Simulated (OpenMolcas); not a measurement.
# Pd³⁺ among point charges: CASSCF and CASPT2 levels and susceptibility

How does a field of 8 point charges split the states of Pd³⁺, and what χT follows?

The numbers are computed with OpenMolcas 26.06 (state-averaged CASSCF and CASPT2, spin-orbit coupling by RASSI with atomic mean-field integrals), except any that are marked as measured or tabulated.

### Step 1. What is computed

- Species: Pd³⁺ (palladium, Z = 46, 43 electrons)
- Basis: ANO-RCC-VDZP [6s5p3d1f], 43 functions
- Scalar Hamiltonian: DKH2, point nucleus
- Inactive shells: 1s 2s 2p 3s 3p 3d 4s 4p
- Active space: 7 electrons in 5 orbitals (4d)
- Some configurations of this space: 4d⁷
- Orbitals: optimised for each spin and parity, averaged over all roots

The outer shells:

4d7
```
4d [↑↓][↑↓][↑ ][↑ ][↑ ]
```

The ion sits among 8 point charges of -1.2 e arranged as a cube (Oh), 1.79 Å from the ion.

The work runs as a chain of OpenMolcas steps in one folder; each step below is one input file. Labels, J, g values, rates, χT and fits are worked out afterwards by a script from the matrices that RASSI stores. The input lists half of the charges; inversion (Group=XYZ) makes the rest.

### Step 2. Basis and integrals

a.inp

```
&GATEWAY
Coord
1

Pd 0.0 0.0 0.0
Basis=ANO-RCC-VDZP
Group=XYZ
NoMove
AngMom=0.0 0.0 0.0
AMFI
XField
4 Angstrom 0
1.033457 1.033457 1.033457 -1.200000
1.033457 1.033457 -1.033457 -1.200000
1.033457 -1.033457 1.033457 -1.200000
1.033457 -1.033457 -1.033457 -1.200000
&SEWARD
```

The run is started by

```console
$ OMP_NUM_THREADS=1 MOLCAS_MEM=1689 MOLCAS_PROJECT=a pymolcas a.inp > a.log
```

Standard output:

```text
Basis set label: PD.ANO-RCC...6S5P3D1F.

      Electronic valence basis set:
      ------------------
      Associated Effective Charge  46.000000 au
      Associated Actual Charge     46.000000 au
      Nuclear Model: Point charge

      Shell  nPrim  nBasis  Cartesian Spherical Contaminant
         s      21       6        X
         p      18       5        X
         d      13       3                 X
         f       6       1                 X
                  Relativistic Douglas-Kroll-Hess integrals:
                    - DKH order of Hamiltonian: 2
                    - DKH order of Properties : 0
                  Atomic mean-field integrals
```

### Step 3. CASSCF: quartets of even parity, 10 roots

a.inp

```
&RASSCF
FileOrb=start.orb
Symmetry=1
Spin=4
nActEl=7 0 0
Inactive=9 9
Ras2=5 0
CIRoot=10 10 1
SDav=10
CIMx=300
Iter=120 100
PrWF=0.3
OrbListing=Nothing
MaxOrb=0
>>> COPY $Project.JobIph JOB001
```

The run is started by

```console
$ OMP_NUM_THREADS=1 MOLCAS_MEM=1689 MOLCAS_PROJECT=a pymolcas a.inp > a.log
```

start.orb holds the contracted functions of the basis, ordered by shell, or the orbitals of the step before.

Standard output:

```text
Wave function specifications:
      -----------------------------

      Number of closed shell electrons          36
      Number of electrons in active shells       7
      Max number of holes in RAS1 space          0
      Max nr of electrons in RAS3 space          0
      Number of inactive orbitals               18
      Number of active orbitals                  5
      Number of secondary orbitals              20
      Spin quantum number                      1.5
      State symmetry                             1
Orbital specifications:
      -----------------------

      Symmetry species                           1   2
                                                ag  au
      Frozen orbitals                            0   0
      Inactive orbitals                          9   9
      Active orbitals                            5   0
      RAS1 orbitals                              0   0
      RAS2 orbitals                              5   0
      RAS3 orbitals                              0   0
      Secondary orbitals                         7  13
      Deleted orbitals                           0   0
      Number of basis functions                 21  22
      Number of CSFs                            10
      Number of root(s) required                10
      Iter CI   SX   CI       RASSCF       Energy    max ROT     max BLB   max BLB  Level Ln srch  Step   QN
          iter iter root      energy       change     param      element    value   shift minimum  type update
 Nr of preliminary CI iterations:   1
      Total energies have been shifted. Add                -5000.00 au
        1   1    7    0   -47.96082872    0.00E+00   1.66E-01*  13  20 1  5.10E-01*  0.28   0.00    SX    NO
        2   1    7    0   -48.35513726   -3.94E-01*  1.58E-02    7  13 2  1.84E-01*  0.52   0.00    SX    NO
        3   1    6    0   -48.37067246   -1.55E-02*  9.98E-03   11  18 1  2.65E-02*  0.49   0.00    SX    NO
        4   1    6    0   -48.37164985   -9.77E-04*  1.71E-03    7  13 2  9.49E-03*  0.50   0.00    SX    NO
        5   1    5    0   -48.37172660   -7.68E-05*  1.01E-03   11  18 1  2.28E-03*  0.50   1.09    QN   YES
        6   1    5    0   -48.37173498   -8.38E-06*  1.58E-04    9  15 2 -3.76E-04*  0.50   1.15    QN   YES
        7   1    4    0   -48.37173527   -2.97E-07*  5.82E-05   12  19 1 -1.04E-04*  0.50   1.18    QN   YES
        8   1    4    0   -48.37173529   -1.99E-08*  9.73E-06    8  11 2  1.84E-05   0.50   1.16    QN   YES
        9   1    3    0   -48.37173529   -7.81E-10   7.04E-07    7  13 2  2.54E-06   0.50   1.06    QN   YES
      Convergence after  9 iterations
       10   1    3    0   -48.37173529   -9.09E-12   7.04E-07    7  13 2  4.98E-07   0.50   1.06    QN   YES
      Natural orbitals and occupation numbers for root  1
      sym 1:   2.000000   1.000000   2.000000   1.000000   1.000000
      Natural orbitals and occupation numbers for root  2
      sym 1:   1.000000   1.254922   1.745078   1.745078   1.254922
      Natural orbitals and occupation numbers for root  3
      sym 1:   1.000000   1.711735   1.711735   1.288265   1.288265
::    RASSCF root number  1 Total energy:  -5048.43243422
::    RASSCF root number  2 Total energy:  -5048.39874496
::    RASSCF root number  3 Total energy:  -5048.39874496
::    RASSCF root number  4 Total energy:  -5048.39874496
::    RASSCF root number  5 Total energy:  -5048.37528080
::    RASSCF root number  6 Total energy:  -5048.37528080
::    RASSCF root number  7 Total energy:  -5048.37528080
::    RASSCF root number  8 Total energy:  -5048.32094714
::    RASSCF root number  9 Total energy:  -5048.32094714
::    RASSCF root number 10 Total energy:  -5048.32094714
```

### Step 4. Reference wave functions, doublets of even parity, 40 roots

a.inp

```
&RASSCF
FileOrb=start.orb
Symmetry=1
Spin=2
nActEl=7 0 0
Inactive=9 9
Ras2=5 0
CIRoot=40 40 1
SDav=40
CIMx=300
Iter=120 100
PrWF=0.3
OrbListing=Nothing
MaxOrb=0
>>> COPY $Project.JobIph JOB002
```

Standard output:

```text
Wave function specifications:
      -----------------------------

      Number of closed shell electrons          36
      Number of electrons in active shells       7
      Max number of holes in RAS1 space          0
      Max nr of electrons in RAS3 space          0
      Number of inactive orbitals               18
      Number of active orbitals                  5
      Number of secondary orbitals              20
      Spin quantum number                      0.5
      State symmetry                             1
Orbital specifications:
      -----------------------

      Symmetry species                           1   2
                                                ag  au
      Frozen orbitals                            0   0
      Inactive orbitals                          9   9
      Active orbitals                            5   0
      RAS1 orbitals                              0   0
      RAS2 orbitals                              5   0
      RAS3 orbitals                              0   0
      Secondary orbitals                         7  13
      Deleted orbitals                           0   0
      Number of basis functions                 21  22
      Number of CSFs                            40
      Number of root(s) required                40
      Iter CI   SX   CI       RASSCF       Energy    max ROT     max BLB   max BLB  Level Ln srch  Step   QN
          iter iter root      energy       change     param      element    value   shift minimum  type update
 Nr of preliminary CI iterations:   1
      Total energies have been shifted. Add                -5000.00 au
        1   1    4    0   -48.26980333    0.00E+00  -2.89E-03   10  17 1 -7.34E-03*  0.49   0.00    SX    NO
        2   1    6    0   -48.27001826   -2.15E-04* -5.03E-04    9  13 2 -4.57E-03*  0.49   0.00    SX    NO
        3   1    5    0   -48.27003139   -1.31E-05*  1.84E-04   12  21 1 -4.49E-04*  0.49   0.00    SX    NO
        4   1    5    0   -48.27003230   -9.06E-07* -3.88E-05    9  10 2  3.35E-04*  0.49   0.00    SX    NO
        5   1    4    0   -48.27003236   -6.55E-08*  1.63E-05    9  10 2  4.03E-05   0.49   1.12    QN   YES
        6   1    3    0   -48.27003237   -5.35E-09   8.13E-07    9  13 2  2.48E-06   0.49   1.01    QN   YES
      Convergence after  6 iterations
        7   1    3    0   -48.27003237   -1.82E-11   8.13E-07   12  21 1 -6.09E-07   0.49   1.01    QN   YES
      Natural orbitals and occupation numbers for root  1
      sym 1:   1.931869   1.006462   1.965955   1.078145   1.017569
      Natural orbitals and occupation numbers for root  2
      sym 1:   1.965955   1.061655   1.931869   0.989973   1.050548
      Natural orbitals and occupation numbers for root  3
      sym 1:   1.949527   1.032623   1.923434   1.076930   1.017487
::    RASSCF root number  1 Total energy:  -5048.34776971
::    RASSCF root number  2 Total energy:  -5048.34776971
::    RASSCF root number  3 Total energy:  -5048.34397077
::    RASSCF root number  4 Total energy:  -5048.34397077
::    RASSCF root number  5 Total energy:  -5048.34397077
::    RASSCF root number  6 Total energy:  -5048.32583607
::    RASSCF root number  7 Total energy:  -5048.32404286
::    RASSCF root number  8 Total energy:  -5048.32404286
::    RASSCF root number  9 Total energy:  -5048.32404286
::    RASSCF root number 10 Total energy:  -5048.31270783
::    RASSCF root number 11 Total energy:  -5048.31270783
::    RASSCF root number 12 Total energy:  -5048.31270783
::    RASSCF root number 13 Total energy:  -5048.30906052
::    RASSCF root number 14 Total energy:  -5048.30906052
::    RASSCF root number 15 Total energy:  -5048.30906052
::    RASSCF root number 16 Total energy:  -5048.29886433
::    RASSCF root number 17 Total energy:  -5048.29886433
::    RASSCF root number 18 Total energy:  -5048.29131966
::    RASSCF root number 19 Total energy:  -5048.29131966
::    RASSCF root number 20 Total energy:  -5048.29131966
::    RASSCF root number 21 Total energy:  -5048.27805525
::    RASSCF root number 22 Total energy:  -5048.27805525
::    RASSCF root number 23 Total energy:  -5048.27805525
::    RASSCF root number 24 Total energy:  -5048.27606177
::    RASSCF root number 25 Total energy:  -5048.27606177
::    RASSCF root number 26 Total energy:  -5048.27606177
::    RASSCF root number 27 Total energy:  -5048.25264975
::    RASSCF root number 28 Total energy:  -5048.25264975
::    RASSCF root number 29 Total energy:  -5048.23716179
::    RASSCF root number 30 Total energy:  -5048.23400678
```

### Step 5. State interaction with spin-orbit coupling

a.inp

```
&RASSI
NrOfJobIphs=2 10 40
1 2 3 4 5 6 7 8 9 10
1 2 3 4 5 6 7 8 9 10 11 12 13 14 15 16 17 18 19 20 21 22 23 24 25 26 27
28 29 30 31 32 33 34 35 36 37 38 39 40
IphNames
JOB001
JOB002
EJob
SpinOrbit
DIPRint=1.0
SOCoupling=1000.0
Subsets=2
Property=9
'ANGMOM' 1 'ANGMOM' 2 'ANGMOM' 3 'MLTPL  1' 1 'MLTPL  1' 2 'MLTPL  1' 3
'AMFI' 1 'AMFI' 2 'AMFI' 3
SOProperty=3
'ANGMOM' 1 'ANGMOM' 2 'ANGMOM' 3
```

Standard output:

```text
SPIN-FREE ENERGIES:
  (Shifted by EMIN (a.u.) =      -5048.4324342228)

 SF State       Relative EMIN(au)   Rel lowest level(eV)    D:o, cm**(-1)      L_eff

     1             0.0000000000        0.0000000000              0.0000         3.0
     2             0.0336892632        0.9167315520           7393.9386         3.0
     3             0.0336892632        0.9167315520           7393.9386         3.0
     4             0.0336892632        0.9167315520           7393.9386         3.0
     5             0.0571534194        1.5552237696          12543.7256         2.9
     6             0.0571534194        1.5552237696          12543.7256         2.9
     7             0.0571534194        1.5552237696          12543.7256         2.9
    11             0.0846645158        2.3038388416          18581.7134         4.0
    12             0.0846645158        2.3038388416          18581.7134         4.0
    13             0.0884634517        2.4072131517          19415.4834         4.1
    14             0.0884634517        2.4072131517          19415.4834         4.1
    15             0.0884634517        2.4072131517          19415.4834         4.1
    16             0.1065981538        2.9006835351          23395.5905         4.0
    17             0.1083913595        2.9494791480          23789.1537         3.6
    18             0.1083913595        2.9494791480          23789.1537         3.6
    19             0.1083913595        2.9494791480          23789.1537         3.6
     8             0.1114870847        3.0337181231          24468.5868         1.2
     9             0.1114870847        3.0337181231          24468.5868         1.2
    10             0.1114870847        3.0337181231          24468.5868         1.2
    20             0.1197263892        3.2579210199          26276.9051         4.6
    21             0.1197263892        3.2579210199          26276.9051         4.6
    22             0.1197263892        3.2579210199          26276.9051         4.6
    23             0.1233736990        3.3571693757          27077.3971         4.1
    24             0.1233736990        3.3571693757          27077.3971         4.1
    25             0.1233736990        3.3571693757          27077.3971         4.1
    26             0.1335698955        3.6346220184          29315.2036         3.8
    27             0.1335698955        3.6346220184          29315.2036         3.8
    28             0.1411145610        3.8399228248          30971.0663         3.2
    29             0.1411145610        3.8399228248          30971.0663         3.2
    30             0.1411145610        3.8399228248          30971.0663         3.2
    31             0.1543789767        4.2008659629          33882.2690         4.8
    32             0.1543789767        4.2008659629          33882.2690         4.8
    33             0.1543789767        4.2008659629          33882.2690         4.8
    34             0.1563724517        4.2551111806          34319.7862         3.2
    35             0.1563724517        4.2551111806          34319.7862         3.2
    36             0.1563724517        4.2551111806          34319.7862         3.2
    37             0.1797844715        4.8921846961          39458.1306         3.7
    38             0.1797844715        4.8921846961          39458.1306         3.7
    39             0.1952724309        5.3136335405          42857.3448         3.0
    40             0.1984274406        5.3994857281          43549.7894         3.0
Eigenvalues of complex Hamiltonian:
   -----------------------------------
  (Shifted by EMIN (a.u.) =      -5048.4324342228)

 SO State       Relative EMIN(au)   Rel lowest level(eV)    D:o, cm**(-1)     J-value

     1            -0.0040584405        0.0000000000              0.0000         3.0
     2            -0.0040584405        0.0000000000              0.0000         3.3
     3            -0.0040584405        0.0000000000              0.0000         3.1
     4            -0.0040584405        0.0000000000              0.0000         3.2
     5             0.0255351243        0.8052819242           6495.0367         3.5
     6             0.0255351243        0.8052819241           6495.0367         3.2
     7             0.0255351243        0.8052819242           6495.0367         3.5
     8             0.0255351243        0.8052819241           6495.0367         3.2
     9             0.0291675530        0.9041253421           7292.2627         3.1
    10             0.0291675530        0.9041253421           7292.2627         3.1
    11             0.0338687107        1.0320503618           8324.0475         2.5
    12             0.0338687107        1.0320503618           8324.0475         2.5
    13             0.0338687107        1.0320503618           8324.0475         2.7
    14             0.0338687107        1.0320503618           8324.0475         2.7
    15             0.0357228074        1.0825029029           8730.9747         2.6
    16             0.0357228074        1.0825029029           8730.9747         2.6
    17             0.0470772090        1.3914719090          11222.9778         3.2
    18             0.0470772090        1.3914719090          11222.9778         3.2
    19             0.0542630383        1.5870082881          12800.0851         2.6
    20             0.0542630383        1.5870082881          12800.0851         2.6
    21             0.0542630383        1.5870082881          12800.0851         2.6
    22             0.0542630383        1.5870082881          12800.0851         2.6
    23             0.0604374716        1.7550231776          14155.2165         2.1
    24             0.0604374716        1.7550231776          14155.2165         2.1
    25             0.0632528953        1.8316347569          14773.1306         1.5
    26             0.0632528953        1.8316347569          14773.1306         1.9
    27             0.0632528953        1.8316347569          14773.1306         1.6
    28             0.0632528953        1.8316347569          14773.1306         1.9
    29             0.0817336226        2.3345209654          18829.1814         3.7
    30             0.0817336226        2.3345209654          18829.1814         3.7
    31             0.0817336226        2.3345209655          18829.1814         3.4
    32             0.0817336226        2.3345209655          18829.1814         3.4
    33             0.0834318832        2.3807329911          19201.9065         3.4
    34             0.0834318832        2.3807329911          19201.9065         3.4
    35             0.0893184625        2.5409149753          20493.8614         2.8
    36             0.0893184625        2.5409149756          20493.8614         2.8
    37             0.0893184625        2.5409149753          20493.8614         2.8
    38             0.0893184625        2.5409149756          20493.8614         2.8
    39             0.1039598468        2.9393273388          23707.2738         2.8
    40             0.1039598468        2.9393273388          23707.2738         2.9
    41             0.1039598468        2.9393273388          23707.2738         2.8
Weights of the five most important spin-orbit-free states for each spin-orbit state.

 SO State  Total energy (au)           Spin-free states, spin, and weights
 -------------------------------------------------------------------------------------------------------
    1        -0.004058       1 1.5  0.9174    4 1.5  0.0352    3 1.5  0.0277    2 1.5  0.0064   19 0.5  0.0044
    2        -0.004058       1 1.5  0.9174    2 1.5  0.0378    3 1.5  0.0229    4 1.5  0.0087   17 0.5  0.0048
    3        -0.004058       1 1.5  0.9174    4 1.5  0.0260    2 1.5  0.0240    3 1.5  0.0194   19 0.5  0.0054
    4        -0.004058       1 1.5  0.9174    2 1.5  0.0242    4 1.5  0.0226    3 1.5  0.0225   18 0.5  0.0065
    5         0.025535       4 1.5  0.3403    3 1.5  0.2663    2 1.5  0.2447    6 1.5  0.0416    5 1.5  0.0341
    6         0.025535       2 1.5  0.3229    3 1.5  0.3012    4 1.5  0.2273    7 1.5  0.0399    5 1.5  0.0374
    7         0.025535       4 1.5  0.3403    3 1.5  0.2666    2 1.5  0.2445    6 1.5  0.0415    5 1.5  0.0339
    8         0.025535       2 1.5  0.3231    3 1.5  0.3011    4 1.5  0.2272    7 1.5  0.0396    5 1.5  0.0376
    9         0.029168       2 1.5  0.2989    3 1.5  0.2989    4 1.5  0.2989    7 1.5  0.0264    5 1.5  0.0264
   10         0.029168       2 1.5  0.2989    3 1.5  0.2989    4 1.5  0.2989    7 1.5  0.0264    5 1.5  0.0264
   11         0.033869       4 1.5  0.5083    3 1.5  0.1640    2 1.5  0.1626    1 1.5  0.0693    6 1.5  0.0334
   12         0.033869       4 1.5  0.5064    3 1.5  0.1649    2 1.5  0.1637    1 1.5  0.0693    6 1.5  0.0335
```

These steps: 10 s of run time, 1 thread of Arm Neoverse V1, shared host.

States without spin-orbit coupling:

| state | degeneracy | E (cm-1) | free-ion L (%) |
| --- | --- | --- | --- |
| 4A2 | 1 | 0 | F (100) |
| 4T2 | 3 | 7394 | F (100) |
| 4T1 | 3 | 12544 | F (93) |
| 2E | 2 | 18582 | G (72) |
| 2T1 | 3 | 19415 | G (58) |
| 2A1 | 1 | 23396 | G (100) |
| 2T2 | 3 | 23789 | G (70) |
| 4T1 | 3 | 24469 | P (93) |
| 2T2 | 3 | 26277 | H (72) |
| 2T1 | 3 | 27077 | H (55) |
| 2E | 2 | 29315 | H (51) |
| 2T1 | 3 | 30971 | P (55) |
| 2T1 | 3 | 33882 | H (79) |
| 2T2 | 3 | 34320 | D (64) |
| 2E | 2 | 39458 | D (41) |
| 2A2 | 1 | 42857 | F (100) |
| 2T2 | 3 | 43550 | F (95) |
| 2T1 | 3 | 46072 | F (93) |
| 2E | 2 | 65268 | D (99) |
| 2T2 | 3 | 66054 | D (96) |

With spin-orbit coupling:

| E (cm-1) | Degeneracy | Label | 2S+1 | g |
| --- | --- | --- | --- | --- |
| 0.0 | 4 | Γ8 | 4 |  |
| 6495 | 4 | Γ8 | 4 |  |
| 7292 | 2 | Γ6 | 4 | 0.52 0.52 0.52 |
| 8324 | 4 | Γ8 | 4 |  |
| 8731 | 2 | Γ7 | 4 | 3.54 3.54 3.54 |
| 11223 | 2 | Γ6 | 4 | 2.41 2.41 2.41 |
| 12800 | 4 | Γ8 | 4 |  |
| 14155 | 2 | Γ7 | 4 | 1.68 1.68 1.68 |
| 14773 | 4 | Γ8 | 4 |  |
| 18829 | 4 | Γ8 | 2 |  |
| 19202 | 2 | Γ6 | 2 | 2.35 2.35 2.35 |
| 20494 | 4 | Γ8 | 2 |  |
| 23707 | 4 | Γ8 | 2 |  |
| 24318 | 2 | Γ7 | 4 | 2.29 2.29 2.29 |
| 24338 | 4 | Γ8 | 4 |  |
| 24499 | 4 | Γ8 | 4 |  |
| 24742 | 2 | Γ6 | 2 | 0.76 0.76 0.76 |
| 25268 | 2 | Γ7 | 2 | 0.57 0.57 0.57 |
| 25958 | 2 | Γ6 | 4 | 1.36 1.36 1.36 |
| 26895 | 2 | Γ7 | 2 | 1.36 1.36 1.36 |
| 27369 | 4 | Γ8 | 2 |  |
| 28423 | 4 | Γ8 | 2 |  |
| 29689 | 2 | Γ6 | 2 | 0.01 0.01 0.01 |
| 30409 | 4 | Γ8 | 2 |  |

Principal g values are given for doublets only; a zero marks a field direction without first-order Zeeman splitting.

Powder χT (cm³ K/mol): 2.95 at 2 K, 2.95 at 5 K, 2.95 at 10 K, 2.96 at 20 K, 2.96 at 50 K, 2.98 at 100 K, 2.99 at 150 K, 3.01 at 200 K, 3.02 at 250 K, 3.03 at 300 K.

A ligand-field fit to the states below 45000 cm-1 gives 10Dq = -7098 cm-1, B = 985 cm-1 and C = 3930 cm-1 (C/B = 3.99), with a deviation of 141 cm-1.

(Continued in part 2 of 2.)
